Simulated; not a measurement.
# MoNH+ (sextet): PBE, BLYP, r2SCAN, PBE0, B3LYP, BHLYP, wB97M-V over vertical gaps between states and displaced geometries, def2-SVP

How well do these functionals follow the top wave-function level for MoNH+ (sextet) over vertical gaps between states and displaced geometries?

Program: an electronic-structure code, Gaussian basis. Level of theory: def2-SVP, all electrons in the functionals. These are calculated values, not measurements.

The runs, in order: PBE, BLYP, r2SCAN, PBE0, B3LYP, BHLYP, wB97M-V, at charge 1, sextet; charge 1, quartet; charge 1, octet; displaced geometry v1; displaced geometry v2 (not every functional at every point).

13 further runs of the same task are left out: 7 that didn't finish, 6 set aside as unsound or not needed. Runs told in other sessions of the task aren't counted.

## 1. What is computed

The geometry is a PBE0/def2-TZVP stationary point (not a proven minimum). No spin-orbit coupling is included. Elements past krypton take def2 core potentials.

3 atoms, charge 1, spin multiplicity 6.

Atoms are counted from 1 here; the program's logs count them from 0.

Bond lengths: Mo1–N2 1.919 Å, N2–H3 1.021 Å. Angles: Mo1–N2–H3 180.0°.

As a file:

```csv
atom,x (Å),y (Å),z (Å)
Mo1,0.0000,0.0000,1.6195
N2,0.0000,0.0000,-0.2992
H3,0.0000,0.0000,-1.3203
```

No dispersion term is added; wB97M-V holds VV10 nonlocal correlation. B3LYP takes the VWN-RPA correlation.

The geometry shown and the zero of energy belong to the point charge 1, sextet. The yardstick, UCCSD(T), and other wave-function levels (R restricted, U unrestricted, valence and pair active spaces) come from earlier runs.

## 2. PBE, charge 1, sextet

Contents of in.yaml:

```yaml
crystal:
  periodic: [false, false, false]
  atoms:
    - {symbol: Mo, position_ang: [0.000000, 0.000000, 1.619500]}
    - {symbol: N, position_ang: [0.000000, 0.000000, -0.299200]}
    - {symbol: H, position_ang: [0.000000, 0.000000, -1.320300]}
basis:
  gaussian: {orbitals: def2-SVP}
total_charge: 1
magnetization: {spin_polarized: true, initial_magnetization: 5}
hamiltonian: {xc: {name: PBE}}
output: {orbitals: {seedname: orbitals}}
```

The run is started by

```sh
$ dft run in.yaml --threads 1 --pin off --events-out ev --progress --plain --max-ram 2393MiB
```

The log of the run (excerpt; [...] marks lines left out):

```text
Functional definition: PBE
  name "PBE"
  cite "Perdew, Burke & Ernzerhof, Phys. Rev. Lett. 77, 3865 (1996) doi:10.1103/PhysRevLett.77.3865"
  parent pbe
[...]
533 factors; their error is unknown
[...]
mean field -3347.53274908 eV, -123.0195594893 hartree, gradient 1.9e-5 eV, S^2 8.789183; 12 other end points of the search recorded, 0 dependent functions left out
reference -3347.53279883 eV, -123.0195613178 hartree; 13, 8 occupied and 37, 42 virtual orbitals, 533 factors
Total energy: -3347.53279883 eV, -123.0195613178 hartree
```

It took 9 s on 1 thread of Arm Neoverse V2, shared host.

From the report: ⟨S²⟩ of the determinant 8.789 (pure sextet: 8.75).

## 3. PBE, charge 1, quartet

Edit in.yaml of step 2 so:

```diff
@@ -9,3 +9,3 @@
 total_charge: 1
-magnetization: {spin_polarized: true, initial_magnetization: 5}
+magnetization: {spin_polarized: true, initial_magnetization: 3}
 hamiltonian: {xc: {name: PBE}}
```

Launched as before.

The log of the run (excerpt; [...] marks lines left out):

```text
Functional definition: PBE
  name "PBE"
  cite "Perdew, Burke & Ernzerhof, Phys. Rev. Lett. 77, 3865 (1996) doi:10.1103/PhysRevLett.77.3865"
  parent pbe
[...]
533 factors; their error is unknown
[...]
mean field -3349.60814735 eV, -123.0958289692 hartree, gradient 1.3e-5 eV, S^2 4.108488; 6 other end points of the search recorded, 0 dependent functions left out
reference -3349.60819360 eV, -123.0958306687 hartree; 12, 9 occupied and 38, 41 virtual orbitals, 533 factors
Total energy: -3349.60819360 eV, -123.0958306687 hartree
```

Wall time 6 s (1 thread of Arm Neoverse V2, shared host).

From the report: ⟨S²⟩ of the determinant 4.108 (pure quartet: 3.75).

From charge 1, sextet: -200.2 kJ/mol.

## 4. PBE, charge 1, octet

Edit in.yaml of step 3 so:

```diff
@@ -9,3 +9,3 @@
 total_charge: 1
-magnetization: {spin_polarized: true, initial_magnetization: 3}
+magnetization: {spin_polarized: true, initial_magnetization: 7}
 hamiltonian: {xc: {name: PBE}}
```

Same command.

The log of the run (excerpt; [...] marks lines left out):

```text
Functional definition: PBE
  name "PBE"
  cite "Perdew, Burke & Ernzerhof, Phys. Rev. Lett. 77, 3865 (1996) doi:10.1103/PhysRevLett.77.3865"
  parent pbe
[...]
533 factors; their error is unknown
[...]
mean field -3345.16110022 eV, -122.9324030014 hartree, gradient 1.0e-5 eV, S^2 15.754965; 0 other end points of the search recorded, 0 dependent functions left out
reference -3345.16115267 eV, -122.9324049290 hartree; 14, 7 occupied and 36, 43 virtual orbitals, 533 factors
Total energy: -3345.16115267 eV, -122.9324049290 hartree
```

Run time: 1.3 s. Hardware: 1 thread of Arm Neoverse V2, shared host.

From the report: ⟨S²⟩ of the determinant 15.755 (pure octet: 15.75).

From charge 1, sextet: +228.8 kJ/mol.

## 5. PBE, displaced geometry v1

Contents of in.yaml:

```yaml
crystal:
  periodic: [false, false, false]
  atoms:
    - {symbol: Mo, position_ang: [-0.015433, -0.009008, 1.641140]}
    - {symbol: N, position_ang: [-0.016266, -0.025151, -0.288713]}
    - {symbol: H, position_ang: [0.031698, 0.034159, -1.352427]}
basis:
  gaussian: {orbitals: def2-SVP}
total_charge: 1
magnetization: {spin_polarized: true, initial_magnetization: 5}
hamiltonian: {xc: {name: PBE}}
output: {orbitals: {seedname: orbitals}}
```

The command is unchanged.

The log of the run (excerpt; [...] marks lines left out):

```text
Functional definition: PBE
  name "PBE"
  cite "Perdew, Burke & Ernzerhof, Phys. Rev. Lett. 77, 3865 (1996) doi:10.1103/PhysRevLett.77.3865"
  parent pbe
[...]
533 factors; their error is unknown
[...]
mean field -3347.52381315 eV, -123.0192311000 hartree, gradient 2.3e-6 eV, S^2 8.792815; 12 other end points of the search recorded, 0 dependent functions left out
reference -3347.52386274 eV, -123.0192329225 hartree; 13, 8 occupied and 37, 42 virtual orbitals, 533 factors
Total energy: -3347.52386274 eV, -123.0192329225 hartree
```

Wall time 30 s (1 thread of Arm Neoverse V2, shared host).

From the report: ⟨S²⟩ of the determinant 8.793 (pure sextet: 8.75).

From charge 1, sextet: +0.9 kJ/mol.

## 6. PBE, displaced geometry v2

Contents of in.yaml:

```yaml
crystal:
  periodic: [false, false, false]
  atoms:
    - {symbol: Mo, position_ang: [0.084376, 0.005225, 1.614498]}
    - {symbol: N, position_ang: [-0.080498, 0.013599, -0.292609]}
    - {symbol: H, position_ang: [-0.003878, -0.018825, -1.321889]}
basis:
  gaussian: {orbitals: def2-SVP}
total_charge: 1
magnetization: {spin_polarized: true, initial_magnetization: 5}
hamiltonian: {xc: {name: PBE}}
output: {orbitals: {seedname: orbitals}}
```

Launched as before.

The log of the run (excerpt; [...] marks lines left out):

```text
Functional definition: PBE
  name "PBE"
  cite "Perdew, Burke & Ernzerhof, Phys. Rev. Lett. 77, 3865 (1996) doi:10.1103/PhysRevLett.77.3865"
  parent pbe
[...]
533 factors; their error is unknown
[...]
mean field -3347.53766954 eV, -123.0197403130 hartree, gradient 1.8e-6 eV, S^2 8.788140; 12 other end points of the search recorded, 0 dependent functions left out
reference -3347.53771924 eV, -123.0197421396 hartree; 13, 8 occupied and 37, 42 virtual orbitals, 533 factors
Total energy: -3347.53771924 eV, -123.0197421396 hartree
```

Run time: 25 s. Hardware: 1 thread of Arm Neoverse V2, shared host.

From the report: ⟨S²⟩ of the determinant 8.788 (pure sextet: 8.75).

From charge 1, sextet: -0.5 kJ/mol.

## 7. BLYP, charge 1, sextet

Contents of in.yaml:

```yaml
crystal:
  periodic: [false, false, false]
  atoms:
    - {symbol: Mo, position_ang: [0.000000, 0.000000, 1.619500]}
    - {symbol: N, position_ang: [0.000000, 0.000000, -0.299200]}
    - {symbol: H, position_ang: [0.000000, 0.000000, -1.320300]}
basis:
  gaussian: {orbitals: def2-SVP}
total_charge: 1
magnetization: {spin_polarized: true, initial_magnetization: 5}
hamiltonian: {xc: {name: BLYP}}
```

Launched as before.

The log of the run (excerpt; [...] marks lines left out):

```text
Functional definition: BLYP
  name "BLYP"
  cite "Becke, Phys. Rev. A 38, 3098 (1988) doi:10.1103/PhysRevA.38.3098"
  cite "Lee, Yang & Parr, Phys. Rev. B 37, 785 (1988) doi:10.1103/PhysRevB.37.785"
[...]
533 factors; their error is unknown
[...]
mean field -3347.66178277 eV, -123.0243013903 hartree, gradient 1.9e-5 eV, S^2 8.771673; 15 other end points of the search recorded, 0 dependent functions left out
reference -3347.66205736 eV, -123.0243114811 hartree; 13, 8 occupied and 37, 42 virtual orbitals, 533 factors
Total energy: -3347.66205736 eV, -123.0243114811 hartree
```

Wall time 11 s (1 thread of Arm Neoverse V2, shared host).

From the report: ⟨S²⟩ of the determinant 8.772 (pure sextet: 8.75).

## 8. BLYP, displaced geometry v2

Contents of in.yaml:

```yaml
crystal:
  periodic: [false, false, false]
  atoms:
    - {symbol: Mo, position_ang: [0.084376, 0.005225, 1.614498]}
    - {symbol: N, position_ang: [-0.080498, 0.013599, -0.292609]}
    - {symbol: H, position_ang: [-0.003878, -0.018825, -1.321889]}
basis:
  gaussian: {orbitals: def2-SVP}
total_charge: 1
magnetization: {spin_polarized: true, initial_magnetization: 5}
hamiltonian: {xc: {name: BLYP}}
```

Launched as before.

The log of the run (excerpt; [...] marks lines left out):

```text
Functional definition: BLYP
  name "BLYP"
  cite "Becke, Phys. Rev. A 38, 3098 (1988) doi:10.1103/PhysRevA.38.3098"
  cite "Lee, Yang & Parr, Phys. Rev. B 37, 785 (1988) doi:10.1103/PhysRevB.37.785"
[...]
533 factors; their error is unknown
[...]
mean field -3347.66502810 eV, -123.0244206537 hartree, gradient 2.1e-6 eV, S^2 8.771131; 12 other end points of the search recorded, 0 dependent functions left out
reference -3347.66530270 eV, -123.0244307452 hartree; 13, 8 occupied and 37, 42 virtual orbitals, 533 factors
Total energy: -3347.66530270 eV, -123.0244307452 hartree
```

It took 25 s on 1 thread of Arm Neoverse V2, shared host.

From the report: ⟨S²⟩ of the determinant 8.771 (pure sextet: 8.75).

From charge 1, sextet: -0.3 kJ/mol.

## 9. r2SCAN, charge 1, sextet

Contents of in.yaml:

```yaml
crystal:
  periodic: [false, false, false]
  atoms:
    - {symbol: Mo, position_ang: [0.000000, 0.000000, 1.619500]}
    - {symbol: N, position_ang: [0.000000, 0.000000, -0.299200]}
    - {symbol: H, position_ang: [0.000000, 0.000000, -1.320300]}
basis:
  gaussian: {orbitals: def2-SVP}
total_charge: 1
magnetization: {spin_polarized: true, initial_magnetization: 5}
hamiltonian: {xc: {name: r2SCAN}}
```

Launched as before.

The log of the run (excerpt; [...] marks lines left out):

```text
Functional definition: r2SCAN
  name "r2SCAN"
  cite "Furness, Kaplan, Ning, Perdew & Sun, J. Phys. Chem. Lett. 11, 8208 (2020) doi:10.1021/acs.jpclett.0c02405"
  cite "Furness, Kaplan, Ning, Perdew & Sun, J. Phys. Chem. Lett. 11, 9248 (2020) doi:10.1021/acs.jpclett.0c03077"
  parent r2scan
[...]
533 factors; their error is unknown
[...]
mean field -3349.12544343 eV, -123.0780899272 hartree, gradient 2.5e-5 eV, S^2 8.848692; 8 other end points of the search recorded, 0 dependent functions left out
reference -3349.12546422 eV, -123.0780906913 hartree; 13, 8 occupied and 37, 42 virtual orbitals, 533 factors
Total energy: -3349.12546422 eV, -123.0780906913 hartree
```

Run time: 13 s. Hardware: 1 thread of Arm Neoverse V2, shared host.

From the report: ⟨S²⟩ of the determinant 8.849 (pure sextet: 8.75).

## 10. r2SCAN, charge 1, quartet

Edit in.yaml of step 9 so:

```diff
@@ -9,3 +9,4 @@
 total_charge: 1
-magnetization: {spin_polarized: true, initial_magnetization: 5}
+magnetization: {spin_polarized: true, initial_magnetization: 3}
 hamiltonian: {xc: {name: r2SCAN}}
+output: {forces: true}
```

The command is unchanged.

The log of the run:

```text
Functional definition: r2SCAN
  name "r2SCAN"
  cite "Furness, Kaplan, Ning, Perdew & Sun, J. Phys. Chem. Lett. 11, 8208 (2020) doi:10.1021/acs.jpclett.0c02405"
  cite "Furness, Kaplan, Ning, Perdew & Sun, J. Phys. Chem. Lett. 11, 9248 (2020) doi:10.1021/acs.jpclett.0c03077"
  parent r2scan
  parameter k0 = 0.174
  parameter k1 = 0.065
  parameter a1 = 4.9479
  exchange = r2scan_x(k0 = k0, k1 = k1, a1 = a1)
  correlation = r2scan_c
533 factors; their error is unknown
mean field evaluation 1: about -3321.2486 eV, gradient 7.6e1 eV
mean field evaluation 2: about -3066.3322 eV, gradient 1.5e2 eV
mean field evaluation 4: about -3343.6894 eV, gradient 3.7e1 eV
mean field evaluation 8: about -3350.8711 eV, gradient 3.7e0 eV
mean field evaluation 16: about -3350.9320 eV, gradient 3.9e-3 eV
mean field evaluation 32: about -3237.3668 eV, gradient 7.9e1 eV
mean field evaluation 64: about -3350.9393 eV, gradient 1.1e0 eV
mean field evaluation 96: about -3313.0311 eV, gradient 6.5e1 eV
mean field evaluation 128: about -3350.9320 eV, gradient 1.2e-3 eV
mean field evaluation 160: about -3346.9449 eV, gradient 1.1e1 eV
mean field -3350.93201718 eV, -123.1444802880 hartree, gradient 1.1e-5 eV, S^2 4.475139; 7 other end points of the search recorded, 0 dependent functions left out
the calculation of the forces begins
reference -3350.93203506 eV, -123.1444809453 hartree; 12, 9 occupied and 38, 41 virtual orbitals, 533 factors
Total energy: -3350.93203506 eV, -123.1444809453 hartree
Atom 0 at     0.000000     0.000000     1.619500 Å, force     0.000000    -0.000000    -4.395646 eV/Å
Atom 1 at     0.000000     0.000000    -0.299200 Å, force    -0.000000     0.000000     4.821818 eV/Å
Atom 2 at     0.000000     0.000000    -1.320300 Å, force     0.000000    -0.000000    -0.426173 eV/Å
Dipole moment:     0.000000    -0.000000     0.271514 e Å
```

It took 19 s on 1 thread of Arm Neoverse V2, shared host.

From the report: ⟨S²⟩ of the determinant 4.475 (pure quartet: 3.75). The determinant of r2SCAN (⟨S²⟩ 4.48) is far from a pure spin state, so its energy mixes those of several spin states; that is harmless only where they are near-degenerate.

From charge 1, sextet: -174.3 kJ/mol.

## 11. r2SCAN, charge 1, octet

Edit in.yaml of step 10 so:

```diff
@@ -9,3 +9,3 @@
 total_charge: 1
-magnetization: {spin_polarized: true, initial_magnetization: 3}
+magnetization: {spin_polarized: true, initial_magnetization: 7}
 hamiltonian: {xc: {name: r2SCAN}}
```

Launched as before.

The log of the run:

```text
Functional definition: r2SCAN
  name "r2SCAN"
  cite "Furness, Kaplan, Ning, Perdew & Sun, J. Phys. Chem. Lett. 11, 8208 (2020) doi:10.1021/acs.jpclett.0c02405"
  cite "Furness, Kaplan, Ning, Perdew & Sun, J. Phys. Chem. Lett. 11, 9248 (2020) doi:10.1021/acs.jpclett.0c03077"
  parent r2scan
  parameter k0 = 0.174
  parameter k1 = 0.065
  parameter a1 = 4.9479
  exchange = r2scan_x(k0 = k0, k1 = k1, a1 = a1)
  correlation = r2scan_c
533 factors; their error is unknown
mean field evaluation 1: about -3340.9010 eV, gradient 3.3e1 eV
mean field evaluation 2: about -3338.5094 eV, gradient 4.0e1 eV
mean field evaluation 4: about -3347.1297 eV, gradient 1.5e0 eV
mean field evaluation 8: about -3347.1398 eV, gradient 1.1e-2 eV
mean field evaluation 16: about -3347.1232 eV, gradient 5.1e-5 eV
mean field -3347.12316268 eV, -123.0045074669 hartree, gradient 5.1e-5 eV, S^2 15.759416; 0 other end points of the search recorded, 0 dependent functions left out
the calculation of the forces begins
reference -3347.12318328 eV, -123.0045082241 hartree; 14, 7 occupied and 36, 43 virtual orbitals, 533 factors
Total energy: -3347.12318328 eV, -123.0045082241 hartree
Atom 0 at     0.000000     0.000000     1.619500 Å, force    -0.000000     0.000000     7.643644 eV/Å
Atom 1 at     0.000000     0.000000    -0.299200 Å, force     0.000000     0.000000    -6.984293 eV/Å
Atom 2 at     0.000000     0.000000    -1.320300 Å, force     0.000000    -0.000000    -0.659351 eV/Å
Dipole moment:     0.000000     0.000000    -0.553534 e Å
```

It took 4.1 s on 1 thread of Arm Neoverse V2, shared host.

From the report: ⟨S²⟩ of the determinant 15.759 (pure octet: 15.75).

From charge 1, sextet: +193.2 kJ/mol.

## 12. r2SCAN, displaced geometry v1

Contents of in.yaml:

```yaml
crystal:
  periodic: [false, false, false]
  atoms:
    - {symbol: Mo, position_ang: [-0.015433, -0.009008, 1.641140]}
    - {symbol: N, position_ang: [-0.016266, -0.025151, -0.288713]}
    - {symbol: H, position_ang: [0.031698, 0.034159, -1.352427]}
basis:
  gaussian: {orbitals: def2-SVP}
total_charge: 1
magnetization: {spin_polarized: true, initial_magnetization: 5}
hamiltonian: {xc: {name: r2SCAN}}
```

Launched as before.

The log of the run (excerpt; [...] marks lines left out):

```text
Functional definition: r2SCAN
  name "r2SCAN"
  cite "Furness, Kaplan, Ning, Perdew & Sun, J. Phys. Chem. Lett. 11, 8208 (2020) doi:10.1021/acs.jpclett.0c02405"
  cite "Furness, Kaplan, Ning, Perdew & Sun, J. Phys. Chem. Lett. 11, 9248 (2020) doi:10.1021/acs.jpclett.0c03077"
  parent r2scan
[...]
533 factors; their error is unknown
[...]
mean field -3349.10091254 eV, -123.0771884338 hartree, gradient 3.0e-6 eV, S^2 8.858376; 7 other end points of the search recorded, 0 dependent functions left out
reference -3349.10093333 eV, -123.0771891977 hartree; 13, 8 occupied and 37, 42 virtual orbitals, 533 factors
Total energy: -3349.10093333 eV, -123.0771891977 hartree
```

Wall time 67 s (1 thread of Arm Neoverse V2, shared host).

From the report: ⟨S²⟩ of the determinant 8.858 (pure sextet: 8.75).

From charge 1, sextet: +2.4 kJ/mol.

## 13. r2SCAN, displaced geometry v2

Contents of in.yaml:

```yaml
crystal:
  periodic: [false, false, false]
  atoms:
    - {symbol: Mo, position_ang: [0.084376, 0.005225, 1.614498]}
    - {symbol: N, position_ang: [-0.080498, 0.013599, -0.292609]}
    - {symbol: H, position_ang: [-0.003878, -0.018825, -1.321889]}
basis:
  gaussian: {orbitals: def2-SVP}
total_charge: 1
magnetization: {spin_polarized: true, initial_magnetization: 5}
hamiltonian: {xc: {name: r2SCAN}}
output: {forces: true}
```

Launched as before.

The log of the run:

```text
Functional definition: r2SCAN
  name "r2SCAN"
  cite "Furness, Kaplan, Ning, Perdew & Sun, J. Phys. Chem. Lett. 11, 8208 (2020) doi:10.1021/acs.jpclett.0c02405"
  cite "Furness, Kaplan, Ning, Perdew & Sun, J. Phys. Chem. Lett. 11, 9248 (2020) doi:10.1021/acs.jpclett.0c03077"
  parent r2scan
  parameter k0 = 0.174
  parameter k1 = 0.065
  parameter a1 = 4.9479
  exchange = r2scan_x(k0 = k0, k1 = k1, a1 = a1)
  correlation = r2scan_c
533 factors; their error is unknown
mean field evaluation 1: about -3337.2683 eV, gradient 4.9e1 eV
mean field evaluation 2: about -3261.1203 eV, gradient 1.1e2 eV
mean field evaluation 4: about -3347.7859 eV, gradient 1.5e1 eV
mean field evaluation 8: about -3349.1344 eV, gradient 1.5e-1 eV
mean field evaluation 16: about -3349.1162 eV, gradient 2.3e-3 eV
mean field evaluation 32: about -3349.1165 eV, gradient 3.9e-2 eV
mean field evaluation 64: about -3349.1245 eV, gradient 3.2e-5 eV
mean field evaluation 96: about -3349.1238 eV, gradient 5.1e-2 eV
mean field -3349.12450878 eV, -123.0780555795 hartree, gradient 1.3e-9 eV, S^2 8.845436; 6 other end points of the search recorded, 0 dependent functions left out
the calculation of the forces begins
reference -3349.12452948 eV, -123.0780563403 hartree; 13, 8 occupied and 37, 42 virtual orbitals, 533 factors
Total energy: -3349.12452948 eV, -123.0780563403 hartree
Atom 0 at     0.084376     0.005225     1.614498 Å, force     0.019048     0.000379     0.310742 eV/Å
Atom 1 at    -0.080498     0.013599    -0.292609 Å, force     0.004145    -0.007296    -0.427736 eV/Å
Atom 2 at    -0.003878    -0.018825    -1.321889 Å, force    -0.023192     0.006916     0.116994 eV/Å
Dipole moment:     0.035793    -0.006331     0.111033 e Å
```

It took 61 s on 1 thread of Arm Neoverse V2, shared host.

From the report: ⟨S²⟩ of the determinant 8.845 (pure sextet: 8.75).

From charge 1, sextet: +0.1 kJ/mol.

## 14. PBE0, charge 1, sextet

Contents of in.yaml:

```yaml
crystal:
  periodic: [false, false, false]
  atoms:
    - {symbol: Mo, position_ang: [0.000000, 0.000000, 1.619500]}
    - {symbol: N, position_ang: [0.000000, 0.000000, -0.299200]}
    - {symbol: H, position_ang: [0.000000, 0.000000, -1.320300]}
basis:
  gaussian: {orbitals: def2-SVP}
total_charge: 1
magnetization: {spin_polarized: true, initial_magnetization: 5}
hamiltonian: {xc: {name: PBE0}}
output: {orbitals: {seedname: orbitals}}
```

The command is unchanged.

The log of the run (excerpt; [...] marks lines left out):

```text
Functional definition: PBE0
  name "PBE0"
  cite "Adamo & Barone, J. Chem. Phys. 110, 6158 (1999) doi:10.1063/1.478522"
  cite "Perdew, Burke & Ernzerhof, Phys. Rev. Lett. 77, 3865 (1996) doi:10.1103/PhysRevLett.77.3865"
  parent pbe
[...]
522 factors; integrals over basis functions are off by at most 1.3e-3 eV
[...]
mean field -3346.83670560 eV, -122.9939803633 hartree, gradient 1.1e-5 eV, S^2 8.834152; 5 other end points of the search recorded, 0 dependent functions left out
reference -3346.83674272 eV, -122.9939817275 hartree; 13, 8 occupied and 37, 42 virtual orbitals, 522 factors
Total energy: -3346.83674272 eV, -122.9939817275 hartree
```

Run time: 6.5 s. Hardware: 1 thread of Arm Neoverse V2, shared host.

From the report: ⟨S²⟩ of the determinant 8.834 (pure sextet: 8.75).

(Part 1 of 3 ends here.)
